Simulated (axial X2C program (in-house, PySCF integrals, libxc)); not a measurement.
# SeGe: bond curves with and without spin–orbit coupling

Aim: find the lowest determinant of SeGe, scan the bond at several levels and fit the constants, once spin-free and once with spin–orbit coupling.

The runs use an in-house X2C program for linear molecules on PySCF integrals; all-electron X2C, Se dyall-v3z, Ge dyall-v3z.

All values are calculated.

**What was measured.**

Huber and Herzberg, Constants of Diatomic Molecules, 1979 reports, for the gas: bond length Re 2.13463 Å; harmonic wavenumber ωe 408.7 cm⁻¹.

The runs below are set against these values where they give the same quantity.

### Step 1. Input

task.json reads:

```json
{"zs": [34, 32], "q": 0, "bas": ["dyall-v3z", "dyall-v3z"], "levels": ["PBE0", "HF", "PBE50", "B97-3"], "cc": false, "r0": 2.18, "npts": 10, "nst": 2, "ntry": 6}
```

Keys: zs atomic numbers; q charge; bas basis sets; levels methods (HF also brings MP2); cc coupled cluster on or off; r0 starting distance in Å; npts points asked for on the curve; nst determinants followed; ntry starts of the search.

Run with:

```bash
$ python so2c.py task.json out
```

Spin-free means the one-electron spin-free X2C Hamiltonian; two-component (2c) means X2C with spin–orbit coupling and atomic mean-field two-electron Coulomb and Gaunt terms. Basis: Se dyall-v3z contracted to [8s9p6d1f], Ge dyall-v3z contracted to [9s9p7d1f]; Gaussian nuclei, density fitting. Masses: Se 79.917 u, Ge 73.921 u.

Notation: σ, π±, δ± give the projection m of an orbital's angular momentum (0, ±1, ±2), α and β its spin, Λ and M_S the sums; ω is the projection of a spinor's total angular momentum and Ω the sum. Logs are in hartree.

The results follow Hamiltonian by Hamiltonian and level by level.

### Step 2. Search for the lowest determinant

Determinants are compared with PBE0 at 2.180 Å.

Spin-free determinants:

```csv
ΔE (eV),state,open shells
0.00,"M_S = 0, Λ = 0",closed shell
2.87,"M_S = 1, Λ = 0","beyond closed shells: π+α, π+β, 2 × π-α"
2.87,"M_S = 1, Λ = 2","beyond closed shells: 2 × π+α, π+β, π-α"
2.99,"M_S = 1, Λ = 1","beyond closed shells: σα, π+α"
3.07,"M_S = 0, Λ = 2","beyond closed shells: π+α, 2 × π+β, π-α"
3.29,"M_S = 0, Λ = 1","beyond closed shells: σα, π+β"
```

Two-component determinants:

```tsv
ΔE (eV)	state	open shells
0.00	Ω = 0	closed shell
2.70	Ω = 1	excess of +ω over −ω: ω = -1/2, ω = 3/2
2.84	Ω = 3	excess of +ω over −ω: 2 × ω = 3/2
2.89	Ω = 1	excess of +ω over −ω: 2 × ω = 1/2
2.90	Ω = 2	excess of +ω over −ω: ω = 1/2, ω = 3/2
3.04	Ω = 1	excess of +ω over −ω: ω = -1/2, ω = 3/2
3.06	Ω = 2	excess of +ω over −ω: ω = 1/2, ω = 3/2
```

### Step 3. PBE0, spin-free

State followed: M_S = 0, Λ = 0 (closed shell). The scan is laid around 2.140 Å, a first estimate of the minimum, and this SCF restarts from the orbitals of the search.

The SCF at the reference distance of 2.140 Å:

```text
spin-free X2C-1e  PBE0
basis functions 150  fitting functions 996  grid points 5801
iter        total energy     max residual
   1      -4527.181380106     4.02e+00
   2      -4528.268746384     2.32e-01
   3      -4528.323568347     3.41e-02
   4      -4528.326231180     2.66e-02
   5      -4528.327454854     6.65e-03
   6      -4528.327576102     5.44e-03
   7      -4528.327594287     2.52e-03
   8      -4528.327618712     9.98e-04
   9      -4528.327620425     6.51e-04
  10      -4528.327621055     6.68e-05
  11      -4528.327621063     4.72e-05
  12      -4528.327621072     2.92e-06
converged
one-electron -6840.76595654  Coulomb 2211.75847846  exact exchange -41.33985719  xc functional -127.01991453  nuclear repulsion 269.03962873
```

Along the bond, energies from the lowest point:

| R (Å) | E (eV) | μ (D) | HOMO (eV) | LUMO (eV) | iterations |
| --- | --- | --- | --- | --- | --- |
| 1.862 | 1.3321 | 0.67 | -7.44 | -1.77 | 26 |
| 1.947 | 0.5495 | 1.06 | -7.56 | -1.99 | 21 |
| 2.012 | 0.2150 | 1.35 | -7.62 | -2.14 | 18 |
| 2.076 | 0.0441 | 1.64 | -7.66 | -2.30 | 17 |
| 2.140 | 0.0000 | 1.93 | -7.53 | -2.44 | 12 |
| 2.215 | 0.0700 | 2.26 | -7.35 | -2.61 | 16 |
| 2.290 | 0.2368 | 2.58 | -7.18 | -2.77 | 14 |
| 2.386 | 0.5497 | 2.97 | -6.98 | -2.97 | 15 |
| 2.504 | 1.0257 | 3.42 | -6.78 | -3.19 | 15 |
| 2.675 | 1.8023 | 4.02 | -6.53 | -3.48 | 15 |

Dipoles are positive if Ge is the positive end.

Outer orbitals at the reference distance:

```csv
symmetry,occupied,ε (eV),atomic character
δ-α,yes,-33.51,100% Ge d
δ+α,yes,-33.51,100% Ge d
σα,yes,-33.37,100% Ge d
π+α,yes,-33.35,100% Ge d
π-α,yes,-33.35,100% Ge d
σα,yes,-19.52,"66% Se s, 16% Ge s, 10% Ge p"
σα,yes,-13.08,"55% Ge s, 26% Se p, 12% Se s"
σα,yes,-7.69,"43% Se p, 39% Ge p, 14% Ge s"
π-α,yes,-7.53,"70% Se p, 24% Ge p, 4% Ge d"
π+α,yes,-7.53,"70% Se p, 24% Ge p, 4% Ge d"
π+α,no,-2.44,"69% Ge p, 20% Se p, 5% Se d"
π-α,no,-2.44,"69% Ge p, 20% Se p, 5% Se d"
σα,no,0.55,"55% Ge p, 19% Ge d, 12% Se p"
σα,no,2.19,"75% Ge s, 11% Se d, 6% Se s"
```

PBE0 fields in the half plane through the axis: z from -2.4 to 4.5 Å across, distance from the axis 0.15 to 2.25 Å upwards; Se lies at z = 0 and Ge at z = 2.140 Å; the ELF is damped to zero where the density is low.

log10 density (e/bohr³). Ten even steps from '0' (-4.55 ) to '9' (1.42 ):
```
001112222222222222211100
011222333333333332222110
012233344444333333332211
112334444444444444433221
122344555555555555443321
123445566655555665544322
223455677766567776554332
223455689866668997554332
```

ELF. Ten even steps from '0' (0.00 ) to '9' (0.95 ):
```
000000122222110001000000
000012344444321223331000
000134566665432346665300
001356777776544467888630
012578887777643357999862
014688743477631124899984
025788325237513642599996
025787272716517283499996
```

Re = 2.134 Å, ωe = 413 cm⁻¹, ωexe = 0.749 cm⁻¹, Be = 0.09638 cm⁻¹, De = 5.05 eV, μ = 1.90 D.

### Step 4. HF, spin-free

Output at 2.140 Å:

```text
spin-free X2C-1e  HF
basis functions 150  fitting functions 996  grid points 5801
iter        total energy     max residual
   1      -4525.327278115     2.86e-01
   2      -4525.362705716     1.03e-02
   3      -4525.363912019     1.32e-02
   4      -4525.364282847     3.33e-03
   5      -4525.364306497     4.74e-04
   6      -4525.364311954     7.75e-04
   7      -4525.364312624     1.03e-04
   8      -4525.364312727     4.75e-05
   9      -4525.364312738     1.51e-05
  10      -4525.364312739     9.51e-07
converged
one-electron -6840.75729229  Coulomb 2211.88725473  exact exchange -165.53390391  xc functional 0.00000000  nuclear repulsion 269.03962873
```

Re = 2.118 Å, ωe = 440 cm⁻¹, ωexe = 0.714 cm⁻¹, Be = 0.09787 cm⁻¹, De = 2.72 eV, μ = 2.47 D.

### Step 5. PBE50, spin-free

Output at 2.140 Å:

```text
spin-free X2C-1e  PBE50
basis functions 150  fitting functions 996  grid points 5801
iter        total energy     max residual
   1      -4528.387788817     9.55e-02
   2      -4528.392307597     6.47e-03
   3      -4528.392345233     1.44e-02
   4      -4528.392729824     1.63e-03
   5      -4528.392745115     3.08e-04
   6      -4528.392746943     4.73e-05
   7      -4528.392746980     3.34e-05
   8      -4528.392746990     9.70e-06
converged
one-electron -6841.33253184  Coulomb 2212.38802203  exact exchange -82.72208656  xc functional -85.76577934  nuclear repulsion 269.03962873
```

Re = 2.112 Å, ωe = 435 cm⁻¹, ωexe = 0.729 cm⁻¹, Be = 0.09843 cm⁻¹, De = 4.76 eV, μ = 2.04 D.

### Step 6. B97-3, spin-free

Output at 2.140 Å:

```text
spin-free X2C-1e  B97-3
basis functions 150  fitting functions 996  grid points 5801
iter        total energy     max residual
   1      -4528.461762229     2.66e-02
   2      -4528.462125502     4.19e-03
   3      -4528.462196643     7.95e-03
   4      -4528.462283371     2.51e-03
   5      -4528.462304348     2.33e-03
   6      -4528.462316511     3.82e-04
   7      -4528.462316840     1.71e-04
   8      -4528.462316956     5.29e-05
   9      -4528.462316959     9.95e-06
converged
one-electron -6840.95993056  Coulomb 2211.96833248  exact exchange -44.53468614  xc functional -123.97566147  nuclear repulsion 269.03962873
```

Re = 2.145 Å, ωe = 408 cm⁻¹, ωexe = 0.737 cm⁻¹, Be = 0.09537 cm⁻¹, De = 5.04 eV, μ = 2.05 D.

### Step 7. MP2, spin-free

Correlated methods: 20 electrons correlated (frozen shells, counted by type: Se 3 s, 2 p, 1 d; Ge 3 s, 2 p), 176 virtual spinors in MP2.

MP2: Re = 2.143 Å, ωe = 409 cm⁻¹, Be = 0.09555 cm⁻¹, De = 5.06 eV.

### Step 8. The spin-free curves together

Energy (eV) of the followed determinant, spin-free, from each level's lowest point:

| R (Å) | PBE0 | HF | MP2 | PBE50 | B97-3 |
| --- | --- | --- | --- | --- | --- |
| 1.862 | 1.332 | 1.284 | 1.417 | 1.186 | 1.428 |
| 1.947 | 0.550 | 0.497 | 0.602 | 0.445 | 0.611 |
| 2.012 | 0.215 | 0.172 | 0.248 | 0.144 | 0.254 |
| 2.076 | 0.044 | 0.019 | 0.059 | 0.008 | 0.062 |
| 2.140 | 0.000 | 0.000 | 0.000 | 0.000 | 0.000 |
| 2.215 | 0.070 | 0.107 | 0.055 | 0.113 | 0.051 |
| 2.290 | 0.237 | 0.317 | 0.209 | 0.324 | 0.202 |
| 2.386 | 0.550 | 0.692 | 0.509 | 0.694 | 0.497 |
| 2.504 | 1.026 | 1.249 | 0.980 | 1.240 | 0.955 |
| 2.675 | 1.802 | 2.144 | 1.792 | 2.116 | 1.713 |

### Step 9. PBE0, 2c

State followed: Ω = 0 (closed shell). The scan is laid around 2.140 Å, a first estimate of the minimum, and this SCF restarts from the orbitals of the search.

Output at 2.140 Å:

```text
two-component X2C + atomic mean field  PBE0
basis functions 150  fitting functions 996  grid points 5801
iter        total energy     max residual
   1      -4525.682986379     3.44e+00
   2      -4526.776862257     1.98e-01
   3      -4526.831220689     2.82e-02
   4      -4526.833842301     2.33e-02
   5      -4526.835078850     5.46e-03
   6      -4526.835236249     4.98e-03
   7      -4526.835267057     1.91e-03
   8      -4526.835287563     8.15e-04
   9      -4526.835289430     4.99e-04
  10      -4526.835289959     7.02e-05
  11      -4526.835289969     4.12e-05
  12      -4526.835289978     3.10e-06
converged
one-electron -6836.91974525  Coulomb 2210.95610070  exact exchange -41.32388034  xc functional -126.97070479  nuclear repulsion 269.03962873  atomic mean-field constant -1.61668903
```

Along the bond, energies from the lowest point:

| R (Å) | E (eV) | μ (D) | HOMO (eV) | LUMO (eV) | iterations |
| --- | --- | --- | --- | --- | --- |
| 1.862 | 1.3423 | 0.66 | -7.44 | -1.84 | 25 |
| 1.947 | 0.5562 | 1.05 | -7.55 | -2.05 | 19 |
| 2.012 | 0.2193 | 1.34 | -7.60 | -2.21 | 18 |
| 2.076 | 0.0462 | 1.63 | -7.60 | -2.36 | 16 |
| 2.140 | 0.0000 | 1.92 | -7.42 | -2.51 | 12 |
| 2.215 | 0.0677 | 2.25 | -7.24 | -2.68 | 16 |
| 2.290 | 0.2323 | 2.56 | -7.07 | -2.84 | 14 |
| 2.386 | 0.5423 | 2.96 | -6.88 | -3.03 | 15 |
| 2.504 | 1.0147 | 3.40 | -6.67 | -3.25 | 15 |
| 2.675 | 1.7854 | 3.99 | -6.42 | -3.54 | 16 |

Dipoles are positive if Ge is the positive end.

Outer spinors at the reference distance:

```csv
ω,occupied,ε (eV),atomic character,λ mixture
3/2,yes,-33.82,100% Ge d,"87% δ, 13% π"
1/2,yes,-33.69,100% Ge d,"59% π, 41% σ"
5/2,yes,-33.30,100% Ge d,100% δ
3/2,yes,-33.16,100% Ge d,"87% π, 13% δ"
1/2,yes,-33.15,100% Ge d,"59% σ, 41% π"
1/2,yes,-19.52,"66% Se s, 16% Ge s, 10% Ge p",100% σ
1/2,yes,-13.08,"55% Ge s, 26% Se p, 12% Se s",100% σ
1/2,yes,-7.76,"54% Se p, 32% Ge p, 10% Ge s","65% σ, 35% π"
1/2,yes,-7.57,"60% Se p, 31% Ge p, 5% Ge s","65% π, 35% σ"
3/2,yes,-7.42,"70% Se p, 25% Ge p, 4% Ge d",100% π
1/2,no,-2.51,"70% Ge p, 20% Se p, 5% Se d",100% π
3/2,no,-2.37,"68% Ge p, 21% Se p, 5% Se d",100% π
1/2,no,0.56,"55% Ge p, 19% Ge d, 12% Se p",100% σ
1/2,no,2.20,"75% Ge s, 11% Se d, 6% Se s",100% σ
```

PBE0 fields in the half plane through the axis: z from -2.4 to 4.5 Å across, distance from the axis 0.15 to 2.25 Å upwards; Se lies at z = 0 and Ge at z = 2.140 Å; the ELF is damped to zero where the density is low.

log10 density (e/bohr³). Ten even steps from '0' (-4.55 ) to '9' (1.42 ):
```
001112222222222222211100
011222333333333332222110
012233344444333333332211
112334444444444444433221
122344555555555555443321
123445566655555665544322
223455677766567776554332
223455689866668997554332
```

ELF. Ten even steps from '0' (0.00 ) to '9' (0.95 ):
```
000000122222110001000000
000012344444321223331000
000134566665433346665300
001356777776544467888630
012578887777643357999862
014688743477631124899984
025788325237513642599996
025787272716517283499996
```

Re = 2.135 Å, ωe = 412 cm⁻¹, ωexe = 0.753 cm⁻¹, Be = 0.09626 cm⁻¹, De = 4.99 eV, μ = 1.90 D.

### Step 10. HF, 2c

Output at 2.140 Å:

```text
two-component X2C + atomic mean field  HF
basis functions 150  fitting functions 996  grid points 5801
iter        total energy     max residual
   1      -4523.836226205     2.86e-01
   2      -4523.871603743     1.03e-02
   3      -4523.872807082     1.31e-02
   4      -4523.873174184     3.34e-03
   5      -4523.873197731     3.92e-04
   6      -4523.873203205     7.63e-04
   7      -4523.873203884     9.76e-05
   8      -4523.873204001     4.91e-05
   9      -4523.873204021     1.92e-05
  10      -4523.873204026     8.05e-06
  11      -4523.873204031     5.05e-06
  12      -4523.873204031     1.23e-06
converged
one-electron -6836.91068108  Coulomb 2211.08432812  exact exchange -165.46979077  xc functional 0.00000000  nuclear repulsion 269.03962873  atomic mean-field constant -1.61668903
```

Re = 2.119 Å, ωe = 439 cm⁻¹, ωexe = 0.721 cm⁻¹, Be = 0.09774 cm⁻¹, De = 2.63 eV, μ = 2.46 D.

### Step 11. PBE50, 2c

The SCF at the reference distance of 2.140 Å:

```text
two-component X2C + atomic mean field  PBE50
basis functions 150  fitting functions 996  grid points 5801
iter        total energy     max residual
   1      -4526.895878295     9.55e-02
   2      -4526.900393294     6.49e-03
   3      -4526.900433720     1.43e-02
   4      -4526.900812649     1.59e-03
   5      -4526.900827577     2.83e-04
   6      -4526.900829350     4.50e-05
   7      -4526.900829388     3.34e-05
   8      -4526.900829397     9.80e-06
converged
one-electron -6837.48633504  Coulomb 2211.58562550  exact exchange -82.69009950  xc functional -85.73296005  nuclear repulsion 269.03962873  atomic mean-field constant -1.61668903
```

Re = 2.113 Å, ωe = 434 cm⁻¹, ωexe = 0.734 cm⁻¹, Be = 0.09831 cm⁻¹, De = 4.69 eV, μ = 2.04 D.

### Step 12. B97-3, 2c

The SCF at the reference distance of 2.140 Å:

```text
two-component X2C + atomic mean field  B97-3
basis functions 150  fitting functions 996  grid points 5801
iter        total energy     max residual
   1      -4526.969735565     2.73e-02
   2      -4526.970099295     4.20e-03
   3      -4526.970171519     8.12e-03
   4      -4526.970256888     2.50e-03
   5      -4526.970277739     2.39e-03
   6      -4526.970289769     3.93e-04
   7      -4526.970290099     1.70e-04
   8      -4526.970290213     5.32e-05
   9      -4526.970290216     9.94e-06
converged
one-electron -6837.11367155  Coulomb 2211.16590442  exact exchange -44.51747280  xc functional -123.92798998  nuclear repulsion 269.03962873  atomic mean-field constant -1.61668903
```

Re = 2.147 Å, ωe = 407 cm⁻¹, ωexe = 0.741 cm⁻¹, Be = 0.09525 cm⁻¹, De = 4.93 eV, μ = 2.05 D.

### Step 13. Correlated methods, 2c

Correlated methods: 20 electrons correlated (frozen shells, counted by type: Se 3 s, 2 p, 1 d; Ge 3 s, 2 p), 176 virtual spinors in MP2.

MP2: Re = 2.144 Å, ωe = 409 cm⁻¹, Be = 0.09546 cm⁻¹, De = 4.94 eV.

### Step 14. The 2c curves together

Energy (eV) of the followed determinant, 2c, from each level's lowest point:

| R (Å) | PBE0 | HF | MP2 | PBE50 | B97-3 |
| --- | --- | --- | --- | --- | --- |
| 1.862 | 1.342 | 1.295 | 1.426 | 1.197 | 1.438 |
| 1.947 | 0.556 | 0.505 | 0.609 | 0.452 | 0.618 |
| 2.012 | 0.219 | 0.177 | 0.252 | 0.149 | 0.258 |
| 2.076 | 0.046 | 0.022 | 0.061 | 0.010 | 0.064 |
| 2.140 | 0.000 | 0.000 | 0.000 | 0.000 | 0.000 |
| 2.215 | 0.068 | 0.104 | 0.053 | 0.111 | 0.049 |
| 2.290 | 0.232 | 0.311 | 0.206 | 0.319 | 0.197 |
| 2.386 | 0.542 | 0.681 | 0.505 | 0.686 | 0.489 |
| 2.504 | 1.015 | 1.233 | 0.975 | 1.227 | 0.944 |
| 2.675 | 1.785 | 2.114 | 1.796 | 2.095 | 1.696 |

The whole job took 1.7 min on 1 thread of Arm Neoverse N1, shared host; peak memory 0.34 GiB.

### Step 15. Constants

Lowest determinant that the search found at its distance, spin-free: M_S = 0, Λ = 0 (closed shell).

Lowest determinant that the search found at its distance, 2c: Ω = 0 (closed shell).

```json
{"Hamiltonian": "spin-free", "level": "PBE0", "Re (Å)": "2.134", "ωe (cm⁻¹)": "413", "De (eV)": "5.05", "μ (D)": "1.90"}
{"Hamiltonian": "spin-free", "level": "HF", "Re (Å)": "2.118", "ωe (cm⁻¹)": "440", "De (eV)": "2.72", "μ (D)": "2.47"}
{"Hamiltonian": "spin-free", "level": "MP2", "Re (Å)": "2.143", "ωe (cm⁻¹)": "409", "De (eV)": "5.06", "μ (D)": "n/a"}
{"Hamiltonian": "spin-free", "level": "PBE50", "Re (Å)": "2.112", "ωe (cm⁻¹)": "435", "De (eV)": "4.76", "μ (D)": "2.04"}
{"Hamiltonian": "spin-free", "level": "B97-3", "Re (Å)": "2.145", "ωe (cm⁻¹)": "408", "De (eV)": "5.04", "μ (D)": "2.05"}
{"Hamiltonian": "2c", "level": "PBE0", "Re (Å)": "2.135", "ωe (cm⁻¹)": "412", "De (eV)": "4.99", "μ (D)": "1.90"}
{"Hamiltonian": "2c", "level": "HF", "Re (Å)": "2.119", "ωe (cm⁻¹)": "439", "De (eV)": "2.63", "μ (D)": "2.46"}
{"Hamiltonian": "2c", "level": "MP2", "Re (Å)": "2.144", "ωe (cm⁻¹)": "409", "De (eV)": "4.94", "μ (D)": "n/a"}
{"Hamiltonian": "2c", "level": "PBE50", "Re (Å)": "2.113", "ωe (cm⁻¹)": "434", "De (eV)": "4.69", "μ (D)": "2.04"}
{"Hamiltonian": "2c", "level": "B97-3", "Re (Å)": "2.147", "ωe (cm⁻¹)": "407", "De (eV)": "4.93", "μ (D)": "2.05"}
```

Dipoles are positive if Ge is the positive end.

Measured (Huber and Herzberg, Constants of Diatomic Molecules, 1979): Re = 2.134629 Å, ωe = 408.7 cm⁻¹.

Differences from the measured constants (2c results):

| level | Re (mÅ) | ωe (%) |
| --- | --- | --- |
| PBE0 | +1 | +0.9 |
| HF | -15 | +7.4 |
| MP2 | +10 | +0.1 |
| PBE50 | -21 | +6.1 |
| B97-3 | +12 | -0.4 |

Time per point (s) on 1 thread of Arm Neoverse N1, shared host (2c runs); the times are rough: PBE0 0.95, HF 0.6, MP2 0.83, PBE50 0.94, B97-3 0.96.

In words: Against the measured constants, the bond length is nearest at PBE0 (+1 mÅ) and farthest at PBE50 (-21 mÅ); the wavenumber is nearest at MP2 (+0.1 %) and farthest at HF (+7.4 %). Hartree–Fock makes the bond too short and too stiff against this reference, as it mostly does. At MP2, going from spin-free to two-component changes Re by +1 mÅ, ωe by -0.1 %, which is small (part of it comes from the scalar share of the two-electron terms). It costs about 1.6 times the time. De moves by -0.12 eV; both De rest on single-determinant atoms, which can miss part of an open shell's spin–orbit lowering.

De refers to Se + Ge, each in the lowest determinant found, which need not be this curve's own limit. Each curve is one determinant whose occupation by symmetry is held fixed; it was picked as the lowest of a PBE0 search that is not exhaustive. Closed shells are restricted here (equal orbitals for both partners), which fails at long range if the bond breaks into open shells. Dissociation energies refer to the lowest single-determinant-based atoms at the same level and basis.
